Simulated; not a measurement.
# Rb2GeF6: one candidate structure, part 4 of 4

Aim: relax Rb2GeF6 from this start, structure listed in a database for this formula (Fm-3m, No. 225), and see where it ends.

DFT PBE, scalar-relativistic, plane waves, PAW. Earlier steps stand in the parts before.

**5. Changed: ecutwfc 450 eV, xc lda, accuracy high**

File input.yaml:

```yaml
crystal:
  lattice:
    - [0.0, 4.358496584, 4.358496584]
    - [4.358496584, 0.0, 4.358496584]
    - [4.358496584, 4.358496584, 0.0]
  atoms:
    - { symbol: Rb, position: [0.75, 0.75, 0.75] }
    - { symbol: Rb, position: [0.25, 0.25, 0.25] }
    - { symbol: Ge, position: [0.0, 0.0, 0.0] }
    - { symbol: F, position: [0.7896403548, 0.7896403548, 0.2103596452] }
    - { symbol: F, position: [0.7896403548, 0.2103596452, 0.7896403548] }
    - { symbol: F, position: [0.2103596452, 0.7896403548, 0.2103596452] }
    - { symbol: F, position: [0.2103596452, 0.2103596452, 0.7896403548] }
    - { symbol: F, position: [0.2103596452, 0.7896403548, 0.7896403548] }
    - { symbol: F, position: [0.7896403548, 0.2103596452, 0.2103596452] }
basis:
  ecutwfc: "450 eV"
kpoints:
  mp_grid: { grid: [6, 6, 6] }
hamiltonian:
  xc: lda
scf:
  occupations: { method: gaussian, width: 0.02 }
output:
  forces: true
  eigenvalues: true
  stress: true
relax:
  adjacent_minimum: "off"
  f_tol: 0.01
  max_steps: 80
  cell: { stress_tol: 0.05 }
accuracy: high
```

Run with:

```sh
$ dft run input.yaml --threads 1 --pin off --max-ram 2560MiB --backend cpu --events-out ev --progress --plain --runs-dir out
```

What it wrote:

```text
Warning: RAYON_NUM_THREADS=1 ignored (pool sized by the plan → 1); use --threads N
Engine: dft, x86_64-unknown-linux-gnu
Pseudopotentials: kind: paw
Pseudopotential: Rb, paw, valence charge 9, recommended cutoff 420 eV (normal), Rb.paw
Pseudopotential: Ge, paw, valence charge 14, recommended cutoff 420 eV (normal), Ge.paw
Pseudopotential: F, paw, valence charge 7, recommended cutoff 420 eV (normal), F.paw
Functional definition: SPW92
  exchange = slater_x
  correlation = pw_c
Crystal: 9 atoms, lattice volume = 165.592 Å³
Basis set: ecut = 450 eV, 3647 PW (Γ)
Bands: 46, of which v1, the nominal top of the filled ones, is band 37 counted from 1 (36 counted from 0)
Symmetry: 48 space group operations
Space group: Fm-3m (ITA 225), of the structure as read, at distance tolerance 5.5e-5 Å
k-points: 16 of 216
Non-local potential: Rb, projectors of the file, l = 0: 3, l = 1: 2, l = 2: 2
Non-local potential: Ge, projectors of the file, l = 0: 2, l = 1: 2, l = 2: 3, l = 3: 1
Non-local potential: F, projectors of the file, l = 0: 2, l = 1: 2, l = 2: 1
PAW form: soft (Blöchl's): semilocal exchange-correlation on the pseudo side does not see the compensation charge
PAW frozen core: Rb, regenerated for the run's functional, and the local potential with it (the file was generated under x = pbe(κ = 0.804, μ = 0.2195149727645171), c = pbe(β = 0.06672455060314922))
PAW frozen core: Ge, regenerated for the run's functional, and the local potential with it (the file was generated under x = pbe(κ = 0.804, μ = 0.2195149727645171), c = pbe(β = 0.06672455060314922))
PAW frozen core: F, regenerated for the run's functional, and the local potential with it (the file was generated under x = pbe(κ = 0.804, μ = 0.2195149727645171), c = pbe(β = 0.06672455060314922))
PAW one-centre angular grid: Rb, 110 points (default); XC on 64 Gauss nodes
PAW one-centre angular grid: Ge, 590 points (default); XC on 64 Gauss nodes
PAW one-centre angular grid: F, 110 points (default); XC on 64 Gauss nodes
Initial density: superposition of atomic densities (neutral atoms: chi_scale 0, normalization atom), corrected by the library's trained network
Initial wavefunctions: pseudopotential atomic-orbital guess
Functional: x = slater, c = lda
SCF iter   1: F=—  HF=-15327.968821 eV  |F-HF|=—  |Δ(HF+E_count)|=         —  Δρ=1.47e-2  dr2=2.62e-1  ethr=1.77e-3  ⟨swp⟩=7.4  Hψ=3137  notcnv=0  defer=2
preconditioner: auto → Resta (q_TF=auto, 2.386 Å⁻¹)  ε∞=2.7  [insulator: Δε(μ)=5.568 eV  Ē_g=19.162 eV  σ=0.020 eV  W_gap=1.00  n_scr=26 (ndim 8)  ℏωp=24.8 eV  f_vac=0.209  D(μ)=0.00/eV (n_scr^D=0)  ε∞_Penn≈2.7]
SCF iter   2: F=—  HF=-15327.896107 eV  |F-HF|=—  |Δ(HF+E_count)|=   7.27e-2  Δρ=4.36e-3  dr2=8.71e-3  ethr=3.54e-4  ⟨swp⟩=2.6  Hψ=1323  notcnv=0  defer=43
SCF iter   3: F=—  HF=-15327.893443 eV  |F-HF|=—  |Δ(HF+E_count)|=   2.66e-3  Δρ=1.69e-3  dr2=2.42e-3  ethr=1.18e-5  ⟨swp⟩=2.0  Hψ=1198  notcnv=0  defer=44
SCF iter   4: F=—  HF=-15327.892936 eV  |F-HF|=—  |Δ(HF+E_count)|=   5.07e-4  Δρ=4.60e-4  dr2=1.89e-4  ethr=3.28e-6  ⟨swp⟩=2.6  Hψ=1112  notcnv=0  defer=44
SCF iter   5: F=—  HF=-15327.892840 eV  |F-HF|=—  |Δ(HF+E_count)|=   9.64e-5  Δρ=8.78e-5  dr2=1.26e-5  ethr=2.56e-7  ⟨swp⟩=2.0  Hψ=1054  notcnv=0  defer=44
SCF iter   6: F=—  HF=-15327.892965 eV  |F-HF|=—  |Δ(HF+E_count)|=   1.25e-4  Δρ=1.39e-5  dr2=2.10e-7  ethr=1.70e-8  ⟨swp⟩=2.4  Hψ=1132  notcnv=0  defer=44
SCF iter   7: F=-15327.892965 eV  HF=-15327.892965 eV  |F-HF|=1.51e-8  |Δ(HF+E_count)|=   2.82e-7  Δρ=2.15e-6  dr2=7.97e-9  ethr=1.35e-10  ⟨swp⟩=11.2  Hψ=3286  notcnv=0
SCF 1 converged in 7 iterations: F = -15327.892965 eV  dr2 = 7.97e-9
relax step   1: F+E_penalty+E_count = -15327.89296527 eV  Δ(F+E_penalty+E_count) = +0.000e0 eV  max|allowed force component| = 6.777e-1 eV/Å  Δτ_max = 0.0000 Å  P = -5.105 GPa  Ω = 165.592 Å³  (7 SCF iters, dr2 threshold 1.00e-7 eV, accepted)
Crystal: 9 atoms, lattice volume = 142.553 Å³
Basis set: ecut = 450 eV, 3119 PW (Γ)
Initial density: handed on by an earlier stage of this run
Initial wavefunctions: those handed on with the density
iter 1 solved again at ethr=3.75e-4 eV; its pass at ethr=3.10e-3 eV (dr2=2.77e-1 eV) is discarded
SCF iter   1: F=—  HF=-15328.326641 eV  |F-HF|=—  |Δ(HF+E_count)|=         —  Δρ=1.89e-2  dr2=2.79e-1  ethr=3.75e-4  ⟨swp⟩=2.4  Hψ=3802  notcnv=0
preconditioner: auto → Resta (q_TF=auto, 2.446 Å⁻¹)  ε∞=2.8  [insulator: Δε(μ)=6.017 eV  Ē_g=19.922 eV  σ=0.020 eV  W_gap=1.00  n_scr=26 (ndim 8)  ℏωp=26.8 eV  f_vac=0.130  D(μ)=0.00/eV (n_scr^D=0)  ε∞_Penn≈2.8]
SCF iter   2: F=—  HF=-15328.245263 eV  |F-HF|=—  |Δ(HF+E_count)|=   8.14e-2  Δρ=8.92e-3  dr2=4.19e-2  ethr=3.75e-4  ⟨swp⟩=3.0  Hψ=1552  notcnv=0
SCF iter   3: F=—  HF=-15328.232280 eV  |F-HF|=—  |Δ(HF+E_count)|=   1.30e-2  Δρ=4.04e-3  dr2=1.29e-2  ethr=5.67e-5  ⟨swp⟩=4.0  Hψ=1625  notcnv=0  defer=43
SCF iter   4: F=—  HF=-15328.227218 eV  |F-HF|=—  |Δ(HF+E_count)|=   5.06e-3  Δρ=5.32e-4  dr2=5.61e-4  ethr=1.75e-5  ⟨swp⟩=3.0  Hψ=1240  notcnv=0  defer=43
SCF iter   5: F=—  HF=-15328.227294 eV  |F-HF|=—  |Δ(HF+E_count)|=   7.52e-5  Δρ=1.03e-4  dr2=2.30e-5  ethr=7.59e-7  ⟨swp⟩=2.9  Hψ=1285  notcnv=0  defer=43
SCF iter   6: F=—  HF=-15328.227307 eV  |F-HF|=—  |Δ(HF+E_count)|=   1.31e-5  Δρ=7.69e-5  dr2=5.21e-6  ethr=3.11e-8  ⟨swp⟩=2.0  Hψ=1259  notcnv=0  defer=43
SCF iter   7: F=-15328.227303 eV  HF=-15328.227303 eV  |F-HF|=5.37e-7  |Δ(HF+E_count)|=   4.09e-6  Δρ=1.68e-5  dr2=5.25e-7  ethr=1.22e-9  ⟨swp⟩=9.0  Hψ=4040  notcnv=0
SCF 2 converged in 7 iterations: F = -15328.227303 eV  dr2 = 5.25e-7
relax step   2: F+E_penalty+E_count = -15328.22730330 eV  Δ(F+E_penalty+E_count) = -3.343e-1 eV  max|allowed force component| = 3.265e-1 eV/Å  Δτ_max = 0.0717 Å  P = -1.649 GPa  Ω = 142.553 Å³  energy of the carried Pulay correction = +2.692e-2 eV  (7 SCF iters, dr2 threshold 9.00e-7 eV, accepted)
Crystal: 9 atoms, lattice volume = 139.160 Å³
Basis set: ecut = 450 eV, 2975 PW (Γ)
iter 1 solved again at ethr=4.24e-6 eV; its pass at ethr=3.10e-3 eV (dr2=3.14e-3 eV) is discarded
SCF iter   1: F=—  HF=-15328.248354 eV  |F-HF|=—  |Δ(HF+E_count)|=         —  Δρ=1.89e-3  dr2=3.21e-3  ethr=4.24e-6  ⟨swp⟩=3.2  Hψ=3297  notcnv=0
preconditioner: auto → Resta (q_TF=auto, 2.456 Å⁻¹)  ε∞=2.8  [insulator: Δε(μ)=6.455 eV  Ē_g=20.099 eV  σ=0.020 eV  W_gap=1.00  n_scr=26 (ndim 8)  ℏωp=27.1 eV  f_vac=0.128  D(μ)=0.00/eV (n_scr^D=0)  ε∞_Penn≈2.8]
SCF iter   2: F=—  HF=-15328.247085 eV  |F-HF|=—  |Δ(HF+E_count)|=   1.27e-3  Δρ=8.52e-4  dr2=7.53e-4  ethr=4.24e-6  ⟨swp⟩=2.0  Hψ=1347  notcnv=0
SCF iter   3: F=—  HF=-15328.246884 eV  |F-HF|=—  |Δ(HF+E_count)|=   2.00e-4  Δρ=2.90e-4  dr2=1.21e-4  ethr=1.02e-6  ⟨swp⟩=2.0  Hψ=1043  notcnv=0
SCF iter   4: F=—  HF=-15328.246838 eV  |F-HF|=—  |Δ(HF+E_count)|=   4.63e-5  Δρ=8.34e-5  dr2=1.02e-5  ethr=1.63e-7  ⟨swp⟩=2.0  Hψ=1137  notcnv=0
SCF iter   5: F=—  HF=-15328.246840 eV  |F-HF|=—  |Δ(HF+E_count)|=   1.49e-6  Δρ=7.01e-5  dr2=4.09e-6  ethr=1.37e-8  ⟨swp⟩=2.0  Hψ=1197  notcnv=0
SCF iter   6: F=-15328.246839 eV  HF=-15328.246839 eV  |F-HF|=7.40e-8  |Δ(HF+E_count)|=   9.71e-7  Δρ=9.32e-6  dr2=2.10e-7  ethr=1.22e-9  ⟨swp⟩=5.6  Hψ=3745  notcnv=0
SCF 3 converged in 6 iterations: F = -15328.246839 eV  dr2 = 2.10e-7
relax step   3: F+E_penalty+E_count = -15328.24683874 eV  Δ(F+E_penalty+E_count) = -1.954e-2 eV  max|allowed force component| = 6.633e-2 eV/Å  Δτ_max = 0.0029 Å  P = +0.470 GPa  Ω = 139.160 Å³  energy of the carried Pulay correction = +3.123e-2 eV  (6 SCF iters, dr2 threshold 9.00e-7 eV, accepted)
[... 10 lines left out ...]
relax step   4: F+E_penalty+E_count = -15328.24636241 eV  Δ(F+E_penalty+E_count) = +4.763e-4 eV  max|allowed force component| = 4.118e-3 eV/Å  Δτ_max = 0.0031 Å  P = -0.023 GPa  Ω = 140.502 Å³  energy of the carried Pulay correction = +2.952e-2 eV  (5 SCF iters, dr2 threshold 5.53e-7 eV, accepted)
[... 11 lines left out ...]
relax step   5: F+E_penalty+E_count = -15328.23536953 eV  Δ(F+E_penalty+E_count) = +1.099e-2 eV  max|allowed force component| = 5.390e-3 eV/Å  Δτ_max = 0.0000 Å  P = -0.206 GPa  Ω = 140.502 Å³  stress off target by 2.06e-1 GPa  SCF on the basis re-selected at this cell (its energy is not comparable with the rows above)  (7 SCF iters)
[... 11 lines left out ...]
relax step   6: F+E_penalty+E_count = -15328.23774625 eV  Δ(F+E_penalty+E_count) = -2.377e-3 eV  max|allowed force component| = 1.379e-2 eV/Å  Δτ_max = 0.0063 Å  P = -0.023 GPa  Ω = 139.215 Å³  energy of the carried Pulay correction = +1.602e-3 eV  (6 SCF iters, dr2 threshold 1.06e-7 eV, accepted)
[... 10 lines left out ...]
relax step   7: F+E_penalty+E_count = -15328.23709906 eV  Δ(F+E_penalty+E_count) = +6.472e-4 eV  max|allowed force component| = 3.788e-4 eV/Å  Δτ_max = 0.0027 Å  P = -0.071 GPa  Ω = 139.708 Å³  energy of the carried Pulay correction = +9.915e-4 eV  (6 SCF iters, dr2 threshold 1.19e-8 eV, rejected (line search))
[... 12 lines left out ...]
relax step   8: F+E_penalty+E_count = -15328.23760578 eV  Δ(F+E_penalty+E_count) = +1.405e-4 eV  max|allowed force component| = 1.251e-3 eV/Å  Δτ_max = 0.0013 Å  P = +0.006 GPa  Ω = 139.359 Å³  energy of the carried Pulay correction = +1.424e-3 eV  (8 SCF iters, accepted)
iter 1 solved again at ethr=1.44e-7 eV; its pass at ethr=3.10e-3 eV (dr2=1.06e-4 eV) is discarded
SCF iter   1: F=—  HF=-15328.235962 eV  |F-HF|=—  |Δ(HF+E_count)|=         —  Δρ=4.82e-5  dr2=4.18e-7  ethr=1.44e-7  ⟨swp⟩=3.9  Hψ=5481  notcnv=0
preconditioner: auto → Resta (q_TF=auto, 2.455 Å⁻¹)  ε∞=2.8  [insulator: Δε(μ)=6.435 eV  Ē_g=20.069 eV  σ=0.020 eV  W_gap=1.00  n_scr=26 (ndim 8)  ℏωp=27.1 eV  f_vac=0.129  D(μ)=0.00/eV (n_scr^D=0)  ε∞_Penn≈2.8]
SCF iter   2: F=—  HF=-15328.236077 eV  |F-HF|=—  |Δ(HF+E_count)|=   1.15e-4  Δρ=2.17e-5  dr2=1.27e-7  ethr=5.65e-10  ⟨swp⟩=2.1  Hψ=1330  notcnv=0
SCF iter   3: F=—  HF=-15328.236077 eV  |F-HF|=—  |Δ(HF+E_count)|=   1.80e-9  Δρ=8.36e-6  dr2=1.26e-8  ethr=1.72e-10  ⟨swp⟩=2.5  Hψ=1121  notcnv=0
SCF iter   4: F=—  HF=-15328.236077 eV  |F-HF|=—  |Δ(HF+E_count)|=   1.16e-9  Δρ=4.18e-7  dr2=1.38e-10  ethr=1.71e-11  ⟨swp⟩=2.0  Hψ=1328  notcnv=0
SCF iter   5: F=-15328.236077 eV  HF=-15328.236077 eV  |F-HF|=1.27e-11  |Δ(HF+E_count)|=  3.82e-11  Δρ=7.56e-8  dr2=6.46e-12  ethr=1.00e-12  ⟨swp⟩=5.2  Hψ=2784  notcnv=0
SCF 9 converged in 5 iterations: F = -15328.236077 eV  dr2 = 6.46e-12
relax step   9: F+E_penalty+E_count = -15328.23607719 eV  Δ(F+E_penalty+E_count) = +1.529e-3 eV  max|allowed force component| = 1.243e-3 eV/Å  Δτ_max = 0.0000 Å  P = -0.011 GPa  Ω = 139.359 Å³  stress off target by 1.14e-2 GPa  SCF on the basis re-selected at this cell (its energy is not comparable with the rows above)  (5 SCF iters)
basis re-selected at this cell: Δ(F+E_penalty+E_count) = +1.529e-3 eV, ΔP = -0.017 GPa vs the last step (what re-selecting the basis moved, of the pressure what is left beyond the Pulay correction that the steps carried, after the strain that the cell walked since its last selection, with what the two solves' SCF thresholds leave and, on support functions, any second-order correction that the steps lacked; it is no measure of the basis error at this ecutwfc). This SCF's stress stands 1.14e-2 GPa from its target on what of the cell is left free (relax.cell.stress_tol is 5.00e-2 GPa) and its largest allowed force component is 1.24e-3 eV/Å (relax.f_tol is 1.00e-2 eV/Å): within both
SCF converged after 5 iterations
Free energy (F): -15328.236077 eV
Harris-Foulkes:  -15328.236077 eV  (|F-HF|=1.27e-11)
Internal energy: -15328.236077 eV  (E = F + TS)
E sigma→0 (E₀):  -15328.236077 eV
Fermi energy:    4.527016 eV
--- Per-component energies (eV) ---
  E_band       = -570.418148
  E_kinetic    = 1733.223818
  E_local      = -8381.907606  (includes V_loc(G=0)·N_el)
  E_nonlocal   = 1241.035805
  E_hartree    = 3297.958644
  E_xc         = -801.673037
  E_vxc        = -944.677355  (∫ρ·V_xc dr)
  E_paw        = -8122.902522  (= ΣΔE_a)
  E_vpaw       = -814.020886  (= ΣTr[D̂ρ^β])
  E_aug_tail   = 0.011006  (compensation charges beyond the density's cutoff)
  E_ewald      = -4297.112541
  E_core_change = 3.130355  (= ΣΔE_core)
  E_smearing   = -0.000000  (= −TS)
  E_closure    = -0.000000  (closes the sum)
  Σ components = -15328.236077   (vs F -15328.236077, Δ=0.00e0)
--- Forces (eV/Å), atoms counted from 1 ---
  atom   1  Rb    -0.00000000    -0.00000000    -0.00000000
  atom   2  Rb     0.00000000     0.00000000     0.00000000
  atom   3  Ge     0.00000000    -0.00000000     0.00000000
  atom   4  F     -0.00000000     0.00000000    -0.00124285
  atom   5  F     -0.00000000    -0.00124285     0.00000000
  atom   6  F      0.00000000     0.00124285    -0.00000000
  atom   7  F      0.00000000     0.00000000     0.00124285
  atom   8  F     -0.00124285     0.00000000     0.00000000
  atom   9  F      0.00124285    -0.00000000    -0.00000000
  max |Σ_I F_I| component: 1.95e-17 eV/Å
--- Stress (GPa, compression-positive) ---
       -0.011414      -0.000000      -0.000000
       -0.000000      -0.011414      -0.000000
       -0.000000       0.000000      -0.011414
  P = ⅓ Tr σ = -0.0114 GPa (-0.114 kbar)
--- Band table (eV; the first three rows and the last of 16) ---
  k-point 0: bands = ["-21.1797", "-21.1797", "-20.5193", "-20.4029", "-20.4029", "-20.4029", "-20.2264", "-19.3126", "-18.4515", "-18.4515", "-18.4515", "-17.1744", "-17.1744", "-5.0064", "-4.9187", "-4.9187", "-4.9187", "-4.5593", "-4.5593", "-4.5593", "-1.8939", "-1.8939", "-1.8939", "-0.0995", "-0.0995", "-0.0995", "0.4421", "0.4421", "0.5728", "0.5728", "0.5728", "0.8515", "0.8515", "0.8515", "1.3094", "1.3094", "1.3094", "7.7445", "11.2869", "11.2869", "11.4672", "11.7367", "11.7367", "11.7367", "14.3483", "14.3483"]
  k-point 1: bands = ["-21.1803", "-21.1803", "-20.4867", "-20.4043", "-20.4029", "-20.4029", "-20.2303", "-19.3486", "-18.4542", "-18.4478", "-18.4478", "-17.1797", "-17.1797", "-4.9728", "-4.8712", "-4.8712", "-4.8139", "-4.5521", "-4.5521", "-4.4899", "-1.9880", "-1.8811", "-1.8811", "-0.2391", "-0.1418", "-0.1418", "0.4017", "0.4017", "0.5417", "0.5417", "0.5937", "0.6913", "0.8333", "0.8333", "1.2764", "1.2764", "1.2855", "8.0301", "11.3980", "11.5175", "11.5175", "11.9419", "11.9842", "11.9842", "14.3249", "14.3426"]
  k-point 2: bands = ["-21.1812", "-21.1812", "-20.4211", "-20.4029", "-20.4029", "-20.3905", "-20.2504", "-19.4249", "-18.4599", "-18.4404", "-18.4404", "-17.1904", "-17.1904", "-4.8990", "-4.7536", "-4.7536", "-4.5687", "-4.5581", "-4.5581", "-4.3574", "-2.1867", "-1.8535", "-1.8535", "-0.5433", "-0.2310", "-0.2310", "0.3112", "0.3112", "0.3941", "0.4814", "0.4814", "0.6406", "0.8012", "0.8012", "1.2197", "1.2197", "1.2328", "8.6655", "11.1883", "12.1266", "12.1266", "12.4088", "12.5838", "12.5838", "14.1252", "14.1252"]
  k-point 15: bands = ["-21.1845", "-21.1802", "-20.4109", "-20.4064", "-20.4028", "-20.2962", "-20.2592", "-19.5363", "-18.4647", "-18.4481", "-18.4180", "-17.2248", "-17.1806", "-4.8476", "-4.6438", "-4.6070", "-4.4552", "-4.4509", "-4.3422", "-4.2579", "-2.0658", "-2.0242", "-1.9688", "-0.7905", "-0.5447", "-0.3503", "0.0628", "0.3332", "0.3629", "0.4351", "0.5052", "0.6006", "0.6223", "0.7023", "1.0549", "1.1288", "1.2428", "9.3488", "11.6906", "12.0092", "12.3350", "12.5479", "13.4591", "13.6226", "14.0725", "14.4626"]
--- Relaxed structure (7 steps of the walk, 6 accepted, 2 SCFs on fresh bases) ---
  F+E_penalty+E_count = -15328.23607719 eV   max|allowed force component| = 1.243e-3 eV/Å   (the final SCF, on the basis selected at the relaxed cell)
  cell:  # Å, volume = 139.3595 Å³
    - [3.0317463539736533e-33, 4.114990265303265, 4.114990265303265]
    - [4.114990265303265, 1.8916568728117102e-33, 4.114990265303265]
    - [4.114990265303265, 4.114990265303265, 8.279979553455338e-35]
  atoms:
    - { symbol: Rb, position: [0.75, 0.75, 0.75] }
    - { symbol: Rb, position: [0.25, 0.25, 0.25] }
    - { symbol: Ge, position: [-5.50027153646038e-19, -2.0176875485508053e-19, 5.500271536460379e-19] }
    - { symbol: F, position: [0.7815218652029643, 0.7815218652029643, 0.2184781347970357] }
    - { symbol: F, position: [0.7815218652029643, 0.2184781347970357, 0.7815218652029643] }
    - { symbol: F, position: [0.21847813479703593, 0.7815218652029641, 0.21847813479703593] }
    - { symbol: F, position: [0.21847813479703598, 0.21847813479703598, 0.7815218652029641] }
    - { symbol: F, position: [0.2184781347970357, 0.7815218652029643, 0.7815218652029643] }
    - { symbol: F, position: [0.7815218652029641, 0.21847813479703593, 0.21847813479703593] }
```

Wall time 35 s (1 thread of Intel Xeon 6975P-C (Granite Rapids), shared host); peak memory 0.53 GiB.

| run | ending | energy change | pressure (GPa) | gap (eV) | force (eV/Å) | cycles | time |
| --- | --- | --- | --- | --- | --- | --- | --- |
| step 4 | converged | - | 0.0 | 6.00 | 0.00 | - | 23 s |
| variant | converged | not comparable | 0.0 | 6.44 | 0.00 | - | 35 s |

After a change of functional the difference of the totals has no physical meaning; the gap on the mesh goes from 6.00 to 6.44 eV and the final volume goes from 168.26 to 139.36 Å³. The cutoff and accuracy level changed too. Cost: 35 s against 23 s.

**6. Results**

The summary covers parts 1 to 4.

Formation energies count from the elements, computed with the same settings in runs not shown here.

Rows marked E are candidates relaxed earlier by the same steps.

```
candidate                                                             start  space group at the end  atoms  volume (Å³/atom)  energy above the lowest (meV/atom)  gap on the mesh (eV)  formation energy (eV/atom)
        A  structure listed in a database for this formula (Fm-3m, No. 225)                   Fm-3m      9             18.70                                 0.0                  6.00                      -2.751
       E1              structure reported for this formula (P-3m1, No. 164)                   P-3m1      9             17.10                                10.4                  5.83                      -2.741
```

A (Fm-3m) is lowest, 10 meV/atom under E1. Other structures, not tried here, may lie lower. With -2.75 eV/atom the lowest lies under the elements, which doesn't yet make it stable against other compounds of them.

The gaps are Kohn-Sham values of a semilocal functional, not quasiparticle or optical gaps. Such gaps usually fall short of the measured ones.
